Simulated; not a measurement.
# Mg2Ir3: a trial structure relaxed

Aim: relax Mg2Ir3 from this start, structure listed in a database for this formula (C2/m, No. 12), and see where it ends.

Method: DFT PBE, scalar-relativistic, plane waves, PAW.

### 1 Starting point

The structure is monoclinic, space group C2/m (No. 12). The conventional cell has a = 18.604 Å, b = 5.184 Å, c = 8.522 Å, α = 90.00°, β = 96.90°, γ = 90.00°. Around Mg (site symmetry m) lie 4 Mg at 2.80 to 3.11 Å and 12 Ir at 2.82 to 3.22 Å. Mg (site symmetry m) is surrounded by 10 Ir at 2.92 to 3.04 Å and 4 Mg at 3.01 to 3.14 Å. Mg (site symmetry m) is surrounded by 12 Ir at 2.92 to 3.08 Å and 4 Mg at 3.05 to 3.21 Å. Mg (site symmetry m) has 6 Ir at 2.75 to 2.81 Å and 2 Mg at 2.80 to 2.91 Å as nearest neighbours. Mg (site symmetry m) is surrounded by 8 Ir at 2.75 to 3.05 Å and 7 Mg at 3.09 to 3.42 Å. Ir (site symmetry m) has 5 Ir at 2.57 to 2.70 Å and 5 Mg at 2.79 to 2.96 Å as nearest neighbours. Ir (site symmetry 1) is surrounded by 5 Ir at 2.51 to 2.60 Å and 7 Mg at 2.75 to 3.22 Å. Ir (site symmetry 2/m) is surrounded by 6 Ir at 2.58 to 2.66 Å and 2 Mg at 2.78 Å. Only part of the 11 independent sites is listed.

As a file:

```xyz
25
Lattice="9.3018 -2.5922 0.0000 9.3018 2.5922 0.0000 -1.0244 0.0000 8.4600" Properties=species:S:1:pos:R:3 pbc="T T T"
Mg    5.1297    0.0000    0.7145
Mg   12.4494    0.0000    7.7455
Mg    9.9299    0.0000    3.2493
Mg    7.6492    0.0000    5.2107
Mg    4.9583    0.0000    3.7578
Mg   12.6208    0.0000    4.7022
Mg    7.8450    0.0000    0.0203
Mg    9.7341    0.0000    8.4397
Mg    0.1841    0.0000    1.5349
Mg   17.3950    0.0000    6.9251
Ir   16.1247    0.0000    0.2346
Ir    1.4544    0.0000    8.2254
Ir   12.1961   -1.2942    1.9413
Ir    5.3830    1.2942    6.5187
Ir    5.3830   -1.2942    6.5187
Ir   12.1961    1.2942    1.9413
Ir   -0.5122    0.0000    4.2300
Ir    3.2528    0.0000    6.2686
Ir   14.3263    0.0000    2.1914
Ir    2.0487    0.0000    3.9460
Ir   15.5305    0.0000    4.5140
Ir    7.3116    1.2109    2.5013
Ir   10.2676   -1.2109    5.9587
Ir   10.2676    1.2109    5.9587
Ir    7.3116   -1.2109    2.5013
```

### 2 A first look at the start

Input file input.yaml:

```yaml
crystal:
  lattice:
    - [9.3017777559, -2.59217165, 0.0]
    - [9.3017777559, 2.59217165, 0.0]
    - [-1.0244335699, 0.0, 8.4599994622]
  atoms:
    - { symbol: Mg, position: [0.28038904, 0.28038904, 0.08446018] }
    - { symbol: Mg, position: [0.71961096, 0.71961096, 0.91553982] }
    - { symbol: Mg, position: [0.5549141, 0.5549141, 0.38408297] }
    - { symbol: Mg, position: [0.4450859, 0.4450859, 0.61591703] }
    - { symbol: Mg, position: [0.29098487, 0.29098487, 0.44418787] }
    - { symbol: Mg, position: [0.70901513, 0.70901513, 0.55581213] }
    - { symbol: Mg, position: [0.42182726, 0.42182726, 0.00240288] }
    - { symbol: Mg, position: [0.57817274, 0.57817274, 0.99759712] }
    - { symbol: Mg, position: [0.01988705, 0.01988705, 0.18143133] }
    - { symbol: Mg, position: [0.98011295, 0.98011295, 0.81856867] }
    - { symbol: Ir, position: [0.86827975, 0.86827975, 0.02773626] }
    - { symbol: Ir, position: [0.13172025, 0.13172025, 0.97226374] }
    - { symbol: Ir, position: [0.91785028, 0.41857776, 0.22946336] }
    - { symbol: Ir, position: [0.08214972, 0.58142224, 0.77053664] }
    - { symbol: Ir, position: [0.58142224, 0.08214972, 0.77053664] }
    - { symbol: Ir, position: [0.41857776, 0.91785028, 0.22946336] }
    - { symbol: Ir, position: [0.0, 0.0, 0.5] }
    - { symbol: Ir, position: [0.21565336, 0.21565336, 0.74097427] }
    - { symbol: Ir, position: [0.78434664, 0.78434664, 0.25902573] }
    - { symbol: Ir, position: [0.1358066, 0.1358066, 0.4664289] }
    - { symbol: Ir, position: [0.8641934, 0.8641934, 0.5335711] }
    - { symbol: Ir, position: [0.1757298, 0.64287136, 0.29565935] }
    - { symbol: Ir, position: [0.8242702, 0.35712864, 0.70434065] }
    - { symbol: Ir, position: [0.35712864, 0.8242702, 0.70434065] }
    - { symbol: Ir, position: [0.64287136, 0.1757298, 0.29565935] }
basis:
  ecutwfc: 420
kpoints:
  mp_grid: { grid: [4, 4, 2] }
hamiltonian:
  xc: pbe
scf:
  occupations: { method: gaussian, width: 0.1 }
  lower_state_search: "off"
output:
  forces: true
  stress: true
  eigenvalues: true
```

The run is started by

```sh
dft run input.yaml --threads 8 --pin off --max-ram 20480MiB --backend cpu --events-out ev --progress --plain --runs-dir out
```

Standard output (excerpt; [...] marks lines left out):

```text
Warning: RAYON_NUM_THREADS=8 ignored (pool sized by the plan → 8); use --threads N
[...]
Pseudopotentials: kind: paw
Pseudopotential: Mg, paw, valence charge 10, recommended cutoff 420 eV (normal), Mg.paw
Pseudopotential: Ir, paw, valence charge 17, recommended cutoff 420 eV (normal), Ir.paw
Functional definition: PBE
[...]
Crystal: 25 atoms, lattice volume = 407.972 Å³
Basis set: ecut = 420 eV, 8017 PW (Γ), exchange–correlation on 144×144×120 points (8 copies of the dense FFT grid, shifted against one another)
Bands: 213, of which v1, the nominal top of the filled ones, is band 178 counted from 1 (177 counted from 0)
Symmetry: 4 space group operations
Space group: C2/m (ITA 12), of the structure as read, at distance tolerance 7.4e-5 Å
k-points: 14 of 32
[...]
SCF iter   1: F=—  HF=-198276.112790 eV  |F-HF|=—  |Δ(HF+E_count)|=         —  Δρ=1.01e-2  dr2=5.62e-1  ethr=1.77e-3  ⟨swp⟩=5.0  Hψ=9709  notcnv=0  defer=125
[...]
SCF iter   9: F=-198276.037581 eV  HF=-198276.037581 eV  |F-HF|=6.14e-9  |Δ(HF+E_count)|=   3.95e-8  Δρ=1.28e-6  dr2=1.19e-8  ethr=2.82e-11  ⟨swp⟩=8.8  Hψ=11474  notcnv=0
[...]
SCF converged after 9 iterations
Free energy (F): -198276.037581 eV
[...]
E sigma→0 (E₀):  -198276.011992 eV
Entropy (-TS):   -0.051178 eV (-2.047 meV/atom)
Fermi energy:    16.399275 eV
[...]
--- Forces (eV/Å), atoms counted from 1 ---
  atom   1  Mg     0.01953895     0.00000000     0.00466061
  atom   2  Mg    -0.01953895     0.00000000    -0.00466061
  atom   3  Mg    -0.02166138     0.00000000    -0.03660764
  atom   4  Mg     0.02166138     0.00000000     0.03660764
  atom   5  Mg    -0.03158739     0.00000000     0.00425204
  atom   6  Mg     0.03158739     0.00000000    -0.00425204
  atom   7  Mg     0.16572207     0.00000000    -0.05084486
  atom   8  Mg    -0.16572207     0.00000000     0.05084486
[...]
--- Stress (GPa, compression-positive) ---
        3.206404       0.000000       0.027899
        0.000000       4.565051       0.000000
        0.027900       0.000000       2.458802
  P = ⅓ Tr σ = 3.4101 GPa (34.101 kbar)
--- Band table (eV; the first three rows and the last of 14) ---
[...]
```

Wall time 17 s (8 threads of Intel Xeon Platinum 8259CL at 2.50GHz (Skylake/Cascade Lake), shared host); peak memory 3.3 GiB.

From the probe: pressure 3.4 GPa, largest force 0.18 eV/Å, gap on this mesh none (metal). By this gap the next run takes a mesh of 8×8×6.

### 3 Full relaxation

Edit input.yaml of step 2 so:

```diff
@@ -34,3 +34,3 @@
 kpoints:
-  mp_grid: { grid: [4, 4, 2] }
+  mp_grid: { grid: [8, 8, 6] }
 hamiltonian:
@@ -39,3 +39,2 @@
   occupations: { method: gaussian, width: 0.1 }
-  lower_state_search: "off"
 output:
@@ -44 +43,6 @@
   eigenvalues: true
+relax:
+  adjacent_minimum: "off"
+  f_tol: 0.01
+  max_steps: 80
+  cell: { stress_tol: 0.05 }
```

The run is started by

```sh
dft run input.yaml --threads 8 --pin off --max-ram 20480MiB --backend cpu --events-out ev --progress --plain --runs-dir out
```

Standard output:

```text
Warning: RAYON_NUM_THREADS=8 ignored (pool sized by the plan → 8); use --threads N
Engine: dft, x86_64-unknown-linux-gnu
[... 4 set-up lines as earlier in the session ...]
  parameter kappa = 0.804
  parameter beta = 0.06672455060314922
  exchange = pbe_x(kappa = kappa, mu = beta*pi^2/3)
  correlation = pbe_c(beta = beta)
Crystal: 25 atoms, lattice volume = 407.972 Å³
Basis set: ecut = 420 eV, 8017 PW (Γ), exchange–correlation on 144×144×120 points (8 copies of the dense FFT grid, shifted against one another)
Bands: 213, of which v1, the nominal top of the filled ones, is band 178 counted from 1 (177 counted from 0)
[... 2 set-up lines as earlier in the session ...]
k-points: 114 of 384
Non-local potential: Mg, projectors of the file, l = 0: 3, l = 1: 2, l = 2: 1
Non-local potential: Ir, projectors of the file, l = 0: 3, l = 1: 2, l = 2: 2, l = 3: 1
PAW form: soft (Blöchl's): semilocal exchange-correlation on the pseudo side does not see the compensation charge
PAW one-centre angular grid: Mg, 110 points (default); XC on 64 Gauss nodes
PAW one-centre angular grid: Ir, 590 points (default); XC on 64 Gauss nodes
Initial density: superposition of atomic densities (neutral atoms: chi_scale 0, normalization atom), corrected by the library's trained network
Initial wavefunctions: pseudopotential atomic-orbital guess
Functional: x = pbe(κ = 0.804, μ = 0.2195149727645171), c = pbe(β = 0.06672455060314922)
SCF iter   1: F=—  HF=-198276.073030 eV  |F-HF|=—  |Δ(HF+E_count)|=         —  Δρ=1.00e-2  dr2=5.82e-1  ethr=1.77e-3  ⟨swp⟩=5.0  Hψ=78122  notcnv=0  defer=999
preconditioner: auto → Kerker (q_TF=auto, 2.666 Å⁻¹)  [metal: Δε(μ)=0.001 eV  Ē_g=6.647 eV  σ=0.100 eV  W_gap=0.01  n_scr=128 (ndim 8)  ℏωp=22.9 eV  f_vac=0.000  D(μ)=10.44/eV (n_scr^D=72)]
SCF iter   2: F=—  HF=-198276.030099 eV  |F-HF|=—  |Δ(HF+E_count)|=   4.29e-2  Δρ=5.34e-3  dr2=2.21e-1  ethr=1.64e-4  ⟨swp⟩=1.0  Hψ=27930  notcnv=0  defer=999
SCF iter   3: F=—  HF=-198276.002818 eV  |F-HF|=—  |Δ(HF+E_count)|=   2.73e-2  Δρ=8.82e-4  dr2=1.67e-2  ethr=6.23e-5  ⟨swp⟩=2.0  Hψ=27489  notcnv=0  defer=999
SCF iter   4: F=—  HF=-198276.000453 eV  |F-HF|=—  |Δ(HF+E_count)|=   2.37e-3  Δρ=2.90e-4  dr2=1.52e-3  ethr=4.71e-6  ⟨swp⟩=2.0  Hψ=29506  notcnv=0  defer=999
SCF iter   5: F=—  HF=-198276.000262 eV  |F-HF|=—  |Δ(HF+E_count)|=   1.90e-4  Δρ=1.10e-4  dr2=2.09e-4  ethr=4.27e-7  ⟨swp⟩=2.0  Hψ=27551  notcnv=0  defer=999
SCF iter   6: F=—  HF=-198276.000228 eV  |F-HF|=—  |Δ(HF+E_count)|=   3.41e-5  Δρ=3.89e-5  dr2=2.11e-5  ethr=5.88e-8  ⟨swp⟩=2.0  Hψ=31953  notcnv=0  defer=999
SCF iter   7: F=—  HF=-198276.000636 eV  |F-HF|=—  |Δ(HF+E_count)|=   4.08e-4  Δρ=1.53e-5  dr2=1.88e-6  ethr=5.96e-9  ⟨swp⟩=2.1  Hψ=40740  notcnv=0  defer=1008
SCF iter   8: F=—  HF=-198276.000636 eV  |F-HF|=—  |Δ(HF+E_count)|=   5.44e-7  Δρ=4.91e-6  dr2=2.15e-7  ethr=5.28e-10  ⟨swp⟩=2.0  Hψ=39663  notcnv=0  defer=1008
SCF iter   9: F=-198276.000636 eV  HF=-198276.000636 eV  |F-HF|=7.45e-9  |Δ(HF+E_count)|=   4.98e-8  Δρ=1.38e-6  dr2=1.41e-8  ethr=2.82e-11  ⟨swp⟩=8.8  Hψ=91052  notcnv=0
SCF 1 converged in 9 iterations: F = -198276.000636 eV  dr2 = 1.41e-8
relax step   1: F+E_penalty+E_count = -198276.00063569 eV  Δ(F+E_penalty+E_count) = +0.000e0 eV  max|allowed force component| = 1.820e-1 eV/Å  Δτ_max = 0.0000 Å  P = +3.422 GPa  Ω = 407.972 Å³  (9 SCF iters, dr2 threshold 1.00e-7 eV, accepted)
[... 14 lines left out ...]
relax step   2: F+E_penalty+E_count = -198275.93904491 eV  Δ(F+E_penalty+E_count) = +6.159e-2 eV  max|allowed force component| = 1.269e-1 eV/Å  Δτ_max = 0.0216 Å  P = -4.194 GPa  Ω = 425.449 Å³  energy of the carried Pulay correction = -5.231e-3 eV  (7 SCF iters, dr2 threshold 2.50e-6 eV, rejected (line search))
[... 15 lines left out ...]
relax step   3: F+E_penalty+E_count = -198276.08289911 eV  Δ(F+E_penalty+E_count) = -8.226e-2 eV  max|allowed force component| = 4.915e-2 eV/Å  Δτ_max = 0.0205 Å  P = -0.154 GPa  Ω = 415.522 Å³  energy of the carried Pulay correction = -2.287e-3 eV  (10 SCF iters, accepted)
[... 12 lines left out ...]
relax step   4: F+E_penalty+E_count = -198276.08347224 eV  Δ(F+E_penalty+E_count) = -5.731e-4 eV  max|allowed force component| = 2.504e-2 eV/Å  Δτ_max = 0.0038 Å  P = -0.018 GPa  Ω = 415.272 Å³  energy of the carried Pulay correction = -2.212e-3 eV  (6 SCF iters, dr2 threshold 1.51e-7 eV, accepted)
[... 11 lines left out ...]
relax step   5: F+E_penalty+E_count = -198276.08355314 eV  Δ(F+E_penalty+E_count) = -8.090e-5 eV  max|allowed force component| = 3.951e-3 eV/Å  Δτ_max = 0.0016 Å  P = -0.001 GPa  Ω = 415.236 Å³  energy of the carried Pulay correction = -2.201e-3 eV  (6 SCF iters, dr2 threshold 3.92e-8 eV, accepted)
[... 16 lines left out ...]
relax step   6: F+E_penalty+E_count = -198276.08556129 eV  Δ(F+E_penalty+E_count) = -2.008e-3 eV  max|allowed force component| = 3.848e-3 eV/Å  Δτ_max = 0.0000 Å  P = -0.009 GPa  Ω = 415.236 Å³  stress off target by 1.27e-2 GPa  SCF on the basis re-selected at this cell (its energy is not comparable with the rows above)  (9 SCF iters)
basis re-selected at this cell: Δ(F+E_penalty+E_count) = -2.008e-3 eV, ΔP = -0.008 GPa vs the last step (what re-selecting the basis moved, of the pressure what is left beyond the Pulay correction that the steps carried, after the strain that the cell walked since its last selection, with what the two solves' SCF thresholds leave and, on support functions, any second-order correction that the steps lacked; it is no measure of the basis error at this ecutwfc). This SCF's stress stands 1.27e-2 GPa from its target on what of the cell is left free (relax.cell.stress_tol is 5.00e-2 GPa) and its largest allowed force component is 3.85e-3 eV/Å (relax.f_tol is 1.00e-2 eV/Å): within both
SCF converged after 9 iterations
Free energy (F): -198276.085561 eV
Harris-Foulkes:  -198276.085561 eV  (|F-HF|=2.91e-11)
Internal energy: -198276.030648 eV  (E = F + TS)
E sigma→0 (E₀):  -198276.058105 eV
Entropy (-TS):   -0.054913 eV (-2.197 meV/atom)
Fermi energy:    16.003567 eV
--- Per-component energies (eV) ---
  E_band       = -6095.846159
  E_kinetic    = 10097.692742
  E_local      = -39199.451136  (includes V_loc(G=0)·N_el)
  E_nonlocal   = 2051.212625
  E_hartree    = 14794.451413
  E_xc         = -4308.306772
  E_vxc        = -4873.489022  (∫ρ·V_xc dr)
  E_paw        = -141276.568009  (= ΣΔE_a)
  E_vpaw       = -3760.715098  (= ΣTr[D̂ρ^β])
  E_aug_tail   = 0.000907  (compensation charges beyond the density's cutoff)
  E_ewald      = -40435.062419
  E_smearing   = -0.054913  (= −TS)
  E_closure    = -0.000000  (closes the sum)
  Σ components = -198276.085561   (vs F -198276.085561, Δ=0.00e0)
--- Forces (eV/Å), atoms counted from 1 ---
  atom   1  Mg    -0.00032375     0.00000000     0.00023066
  atom   2  Mg     0.00032375     0.00000000    -0.00023066
  atom   3  Mg    -0.00117939     0.00000000     0.00110330
  atom   4  Mg     0.00117939     0.00000000    -0.00110330
  atom   5  Mg    -0.00020318     0.00000000    -0.00098038
  atom   6  Mg     0.00020318     0.00000000     0.00098038
  atom   7  Mg     0.00100373     0.00000000     0.00050180
  atom   8  Mg    -0.00100373     0.00000000    -0.00050180
  atom   9  Mg     0.00155030     0.00000000     0.00037830
  atom  10  Mg    -0.00155030     0.00000000    -0.00037830
  atom  11  Ir    -0.00000823     0.00000000    -0.00030164
  atom  12  Ir     0.00000823     0.00000000     0.00030164
  atom  13  Ir     0.00138872    -0.00125744     0.00135984
  atom  14  Ir    -0.00138872     0.00125744    -0.00135984
  atom  15  Ir    -0.00138872    -0.00125744    -0.00135984
  atom  16  Ir     0.00138872     0.00125744     0.00135984
  atom  17  Ir     0.00000000     0.00000000     0.00000000
  atom  18  Ir     0.00004741     0.00000000     0.00150383
  atom  19  Ir    -0.00004741     0.00000000    -0.00150383
  atom  20  Ir    -0.00043743     0.00000000    -0.00217917
  atom  21  Ir     0.00043743     0.00000000     0.00217917
  atom  22  Ir    -0.00132250    -0.00384847     0.00028326
  atom  23  Ir     0.00132250     0.00384847    -0.00028326
  atom  24  Ir     0.00132250    -0.00384847    -0.00028326
  atom  25  Ir    -0.00132250     0.00384847     0.00028326
  max |Σ_I F_I| component: 0.00e0 eV/Å
--- Stress (GPa, compression-positive) ---
       -0.011632       0.000000       0.000231
        0.000000      -0.012657       0.000000
        0.000231       0.000000      -0.003514
  P = ⅓ Tr σ = -0.0093 GPa (-0.093 kbar)
--- Band table (eV; the first three rows and the last of 114) ---
  k-point 0: bands = ["-76.3994", "-76.3974", "-76.3662", "-76.3651", "-76.1760", "-76.1759", "-76.1699", "-76.1391", "-76.1391", "-76.1094", "-76.1071", "-76.0849", "-76.0848", "-76.0550", "-76.0550", "-59.7296", "-59.7284", "-59.7245", "-59.7237", "-59.5592", "-59.5582", "-59.4329", "-59.4321", "-59.4012", "-59.3994", "-33.8536", "-33.7436", "-33.6898", "-33.6499", "-33.5504", "-33.5221", "-33.4279", "-33.3997", "-33.3218", "-33.3112", "-33.2865", "-33.2652", "-33.2493", "-33.2443", "-33.2252", "-33.1721", "-33.1422", "-33.1153", "-33.1022", "-33.0706", "-33.0626", "-33.0166", "-33.0146", "-32.9928", "-32.9627", "-32.9389", "-32.9106", "-32.9102", "-32.8900", "-32.8866", "-32.8834", "-32.8799", "-32.8440", "-32.8200", "-32.8099", "-32.8016", "-32.7983", "-32.7923", "-32.7757", "-32.7726", "-32.7660", "-32.7207", "-32.7139", "-32.6691", "-32.6689", "-26.4969", "-26.4963", "-26.4873", "-26.4856", "-26.4844", "-26.4802", "-26.4775", "-26.4769", "-26.4769", "-26.4735", "-26.4724", "-26.4684", "-26.3316", "-26.3283", "-26.3085", "-26.3073", "-26.3070", "-26.2965", "-26.2260", "-26.2212", "-26.2199", "-26.2035", "-26.1974", "-26.1862", "-26.1488", "-26.1487", "-26.1284", "-26.1264", "-26.1243", "-26.1234", "6.7079", "7.9887", "8.3944", "8.6800", "9.2958", "9.4295", "9.8349", "9.8954", "10.0878", "10.1378", "10.2540", "10.3192", "10.3857", "10.4645", "10.5553", "10.5700", "10.7291", "10.8803", "10.9239", "10.9520", "11.0016", "11.1382", "11.1776", "11.3020", "11.3701", "11.4234", "11.4715", "11.4735", "11.6727", "11.7463", "11.8634", "12.0651", "12.1283", "12.2541", "12.2997", "12.3856", "12.4073", "12.5332", "12.5777", "12.6586", "12.6595", "12.7911", "12.8092", "12.8424", "12.8631", "12.9363", "13.0314", "13.1354", "13.2373", "13.2999", "13.7424", "13.8084", "13.8813", "13.8898", "14.0005", "14.0218", "14.0398", "14.0904", "14.4426", "14.7164", "14.8440", "14.9518", "14.9930", "15.0670", "15.1099", "15.1756", "15.1846", "15.2131", "15.4195", "15.4938", "15.6117", "15.6266", "15.7716", "15.7886", "16.1135", "16.4755", "16.5248", "16.5782", "16.5839", "16.6168", "16.6364", "16.7837", "16.7842", "16.7919", "16.7989", "16.8800", "17.0221", "17.2385", "17.2767", "17.3856", "17.5833", "17.9275", "18.1197", "18.3343", "18.5153", "18.6849", "18.6898", "18.9329", "19.1330", "19.6700", "19.8380", "20.1612", "20.2062", "20.2786", "20.9241", "21.0972", "21.1580", "21.2432", "21.2741", "21.2976", "21.4307", "22.0989", "22.2466"]
[... 3 lines left out ...]
--- Relaxed structure (5 steps of the walk, 4 accepted, 1 SCFs on fresh bases) ---
  F+E_penalty+E_count = -198276.08556129 eV   max|allowed force component| = 3.848e-3 eV/Å   (the final SCF, on the basis selected at the relaxed cell)
  cell:  # Å, volume = 415.2360 Å³
    - [9.361852575073412, -2.6112009096959974, -0.00418962467866792]
    - [9.361852575073412, 2.6112009096959974, -0.00418962467866792]
    - [-1.0348602739710309, 0.0, 8.493497944066872]
  atoms:
    - { symbol: Mg, position: [0.28054346174604256, 0.28054346174604256, 0.08411785849890212] }
    - { symbol: Mg, position: [0.7194565382539575, 0.7194565382539575, 0.9158821415010978] }
    - { symbol: Mg, position: [0.5547021458687702, 0.5547021458687702, 0.3837763422950645] }
    - { symbol: Mg, position: [0.44529785413122974, 0.44529785413122974, 0.6162236577049356] }
    - { symbol: Mg, position: [0.2909541079730739, 0.2909541079730739, 0.4445548643289638] }
    - { symbol: Mg, position: [0.7090458920269261, 0.7090458920269261, 0.5554451356710359] }
    - { symbol: Mg, position: [0.4224665750610177, 0.4224665750610177, 0.0017898548513423638] }
    - { symbol: Mg, position: [0.5775334249389822, 0.5775334249389822, 0.9982101451486577] }
    - { symbol: Mg, position: [0.021083538326915504, 0.021083538326915504, 0.1810604198033096] }
    - { symbol: Mg, position: [0.9789164616730845, 0.9789164616730845, 0.8189395801966902] }
    - { symbol: Ir, position: [0.8683502911852582, 0.8683502911852582, 0.027780419297571413] }
    - { symbol: Ir, position: [0.1316497088147416, 0.1316497088147416, 0.9722195807024284] }
    - { symbol: Ir, position: [0.91787474228124, 0.4189605049514575, 0.22970532392690432] }
    - { symbol: Ir, position: [0.08212525771876006, 0.5810394950485426, 0.7702946760730957] }
    - { symbol: Ir, position: [0.5810394950485426, 0.08212525771876006, 0.7702946760730957] }
    - { symbol: Ir, position: [0.4189605049514575, 0.91787474228124, 0.22970532392690432] }
    - { symbol: Ir, position: [0.0, 0.0, 0.49999999999999994] }
    - { symbol: Ir, position: [0.2155197473252939, 0.2155197473252939, 0.7414994286415584] }
    - { symbol: Ir, position: [0.784480252674706, 0.784480252674706, 0.2585005713584415] }
    - { symbol: Ir, position: [0.1357056791346751, 0.1357056791346751, 0.46678837043506594] }
    - { symbol: Ir, position: [0.8642943208653249, 0.8642943208653249, 0.533211629564934] }
    - { symbol: Ir, position: [0.1753535590898811, 0.64360975218818, 0.2954166605321527] }
    - { symbol: Ir, position: [0.8246464409101187, 0.35639024781182, 0.7045833394678472] }
    - { symbol: Ir, position: [0.35639024781182, 0.8246464409101187, 0.7045833394678472] }
    - { symbol: Ir, position: [0.64360975218818, 0.1753535590898811, 0.2954166605321527] }
```

Wall time 11 min (8 threads of Intel Xeon Platinum 8259CL at 2.50GHz (Skylake/Cascade Lake), shared host); peak memory 7.7 GiB.

Step by step:

| step | E - E(step 1) (eV/cell) | largest force component (eV/Å) | pressure (GPa) | volume (Å³) |
| --- | --- | --- | --- | --- |
| 1 | 0.0000 | 0.1820 | 3.42 | 407.97 |
| 2 | 0.0616 | 0.1269 | -4.19 | 425.45 |
| 3 | -0.0823 | 0.0491 | -0.15 | 415.52 |
| 4 | -0.0828 | 0.0250 | -0.02 | 415.27 |
| 5 | -0.0829 | 0.0040 | 0.00 | 415.24 |
| 6 | -0.0849 | 0.0038 | -0.01 | 415.24 |

Step 1 is the start. Step 6 repeats the geometry before it on a plane-wave basis chosen anew for that cell, so its energy need not be comparable with the rows above. Step 2 was tried and not accepted.

|  | before | after | change |
| --- | --- | --- | --- |
| a (Å) | 9.656 | 9.719 | +0.7 % |
| b (Å) | 9.656 | 9.719 | +0.7 % |
| c (Å) | 8.522 | 8.556 | +0.4 % |
| α (°) | 96.65 | 96.71 | +0.1 % |
| β (°) | 96.65 | 96.71 | +0.1 % |
| γ (°) | 31.14 | 31.17 | +0.1 % |
| volume (Å³/atom) | 16.32 | 16.61 | +1.8 % |
| shortest distance (Å) | 2.422 | 2.445 | +1.0 % |
| space group (0.01 Å) | C2/m | C2/m | same |

Forces and stress were held to the start's 4 operations: a distortion of lower symmetry was not tested.

[end of part 1 of 2]
